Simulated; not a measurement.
# Ionisation energy and size from Li to Ne

How do ionisation energy and radius run along this set of elements? Each needs two runs, the species and its ion; the difference of their energies is the Δ-SCF value.

Program: a radial shooting solver on a logarithmic mesh, Libxc functionals. Level of theory: scalar-relativistic Kohn-Sham, r2SCAN, spin-unpolarised, spherical densities, finite nucleus. These are calculated values, not measurements, unless marked.

## Step 1: Starting point

* species: Li, Be, B, C, N, O, F, Ne
* runs: 16, each species and its next ion

## Step 2: Li, [He] 2s1

The run's settings:

```text
Z 3
configuration [He] 2s1
relativity scalar-relativistic
functional r2scan,r2scan
spin unpolarised
nucleus finite rms 2.444 fm
c 137.035999084
```

## Step 3: Li⁺, [He]

Changes since step 2:

```diff
@@ -1,3 +1,3 @@
 Z 3
-configuration [He] 2s1
+configuration [He]
 relativity scalar-relativistic
```

## Step 4: Be, [He] 2s2

The run's settings:

```text
Z 4
configuration [He] 2s2
relativity scalar-relativistic
functional r2scan,r2scan
spin unpolarised
nucleus finite rms 2.519 fm
c 137.035999084
```

## Step 5: Be⁺, [He] 2s1

Changes since step 4:

```diff
@@ -1,3 +1,3 @@
 Z 4
-configuration [He] 2s2
+configuration [He] 2s1
 relativity scalar-relativistic
```

## Step 6: B, [He] 2s2 2p1

The run's settings:

```text
Z 5
configuration [He] 2s2 2p1
relativity scalar-relativistic
functional r2scan,r2scan
spin unpolarised
nucleus finite rms 2.406 fm
c 137.035999084
```

## Step 7: B⁺, [He] 2s2

Changes since step 6:

```diff
@@ -1,3 +1,3 @@
 Z 5
-configuration [He] 2s2 2p1
+configuration [He] 2s2
 relativity scalar-relativistic
```

## Step 8: C, [He] 2s2 2p2

The run's settings:

```text
Z 6
configuration [He] 2s2 2p2
relativity scalar-relativistic
functional r2scan,r2scan
spin unpolarised
nucleus finite rms 2.4702 fm
c 137.035999084
```

## Step 9: C⁺, [He] 2s2 2p1

Changes since step 8:

```diff
@@ -1,3 +1,3 @@
 Z 6
-configuration [He] 2s2 2p2
+configuration [He] 2s2 2p1
 relativity scalar-relativistic
```

## Step 10: N, [He] 2s2 2p3

The run's settings:

```text
Z 7
configuration [He] 2s2 2p3
relativity scalar-relativistic
functional r2scan,r2scan
spin unpolarised
nucleus finite rms 2.5582 fm
c 137.035999084
```

## Step 11: N⁺, [He] 2s2 2p2

Changes since step 10:

```diff
@@ -1,3 +1,3 @@
 Z 7
-configuration [He] 2s2 2p3
+configuration [He] 2s2 2p2
 relativity scalar-relativistic
```

## Step 12: O, [He] 2s2 2p4

The run's settings:

```text
Z 8
configuration [He] 2s2 2p4
relativity scalar-relativistic
functional r2scan,r2scan
spin unpolarised
nucleus finite rms 2.6991 fm
c 137.035999084
```

## Step 13: O⁺, [He] 2s2 2p3

Changes since step 12:

```diff
@@ -1,3 +1,3 @@
 Z 8
-configuration [He] 2s2 2p4
+configuration [He] 2s2 2p3
 relativity scalar-relativistic
```

## Step 14: F, [He] 2s2 2p5

The run's settings:

```text
Z 9
configuration [He] 2s2 2p5
relativity scalar-relativistic
functional r2scan,r2scan
spin unpolarised
nucleus finite rms 2.8976 fm
c 137.035999084
```

## Step 15: F⁺, [He] 2s2 2p4

Changes since step 14:

```diff
@@ -1,3 +1,3 @@
 Z 9
-configuration [He] 2s2 2p5
+configuration [He] 2s2 2p4
 relativity scalar-relativistic
```

## Step 16: Ne, [Ne]

The run's settings:

```text
Z 10
configuration [Ne]
relativity scalar-relativistic
functional r2scan,r2scan
spin unpolarised
nucleus finite rms 3.0055 fm
c 137.035999084
```

## Step 17: Ne⁺, [He] 2s2 2p5

Changes since step 16:

```diff
@@ -1,3 +1,3 @@
 Z 10
-configuration [Ne]
+configuration [He] 2s2 2p5
 relativity scalar-relativistic
```

**Question.** What will these runs give? Wanted: for each run, species; configuration; Δ-SCF; NIST; −ε(HOMO); its level; widest level; its <r>.

The runs gave:

| species | configuration | Δ-SCF (eV) | NIST (eV) | −ε(HOMO) (eV) | its level | widest level | its <r> (bohr) |
| --- | --- | --- | --- | --- | --- | --- | --- |
| Li | [He] 2s1 | 5.005 | 5.392 (exp.) | 2.851 | 2s | 2s | 4.00 |
| Be | [He] 2s2 | 9.607 | 9.323 (exp.) | 5.747 | 2s | 2s | 2.62 |
| B | [He] 2s2 2p1 | 7.934 | 8.298 (exp.) | 3.443 | 2p | 2p | 2.30 |
| C | [He] 2s2 2p2 | 10.734 | 11.260 (exp.) | 5.247 | 2p | 2p | 1.80 |
| N | [He] 2s2 2p3 | 13.650 | 14.534 (exp.) | 7.196 | 2p | 2p | 1.48 |
| O | [He] 2s2 2p4 | 16.689 | 13.618 (exp.) | 9.298 | 2p | 2p | 1.26 |
| F | [He] 2s2 2p5 | 19.860 | 17.423 (exp.) | 11.556 | 2p | 2p | 1.10 |
| Ne | [Ne] | 23.166 | 21.565 (exp.) | 13.968 | 2p | 2p | 0.974 |

Reference values: NIST Atomic Spectra Database (exp. measured, semi-emp. semi-empirical, theory a theoretical value adopted there). By these runs, which need not match the measured order, Ne holds its electron most tightly (23.166 eV) and Li least (5.005 eV); the widest outer orbital is the 2s of Li. The Δ-SCF values miss the measured or semi-empirical entries by +3.1 % in the signed mean; the largest miss is +22.5 % (O). Spin polarisation and multiplet splitting are left out, so open shells lie too high by an amount that depends on their filling.

**Sources of the measured values.**

From NIST Atomic Spectra Database: ionisation energy of Li 5.39171 eV; ionisation energy of Be 9.3227 eV; ionisation energy of B 8.29802 eV; ionisation energy of C 11.2603 eV; ionisation energy of N 14.5341 eV; ionisation energy of O 13.6181 eV; ionisation energy of F 17.4228 eV; ionisation energy of Ne 21.5645 eV.

Time and hardware: 16 timed runs behind this took 0.02 to 0.05 s of wall time each (median 0.04 s), on one thread (processor not recorded).
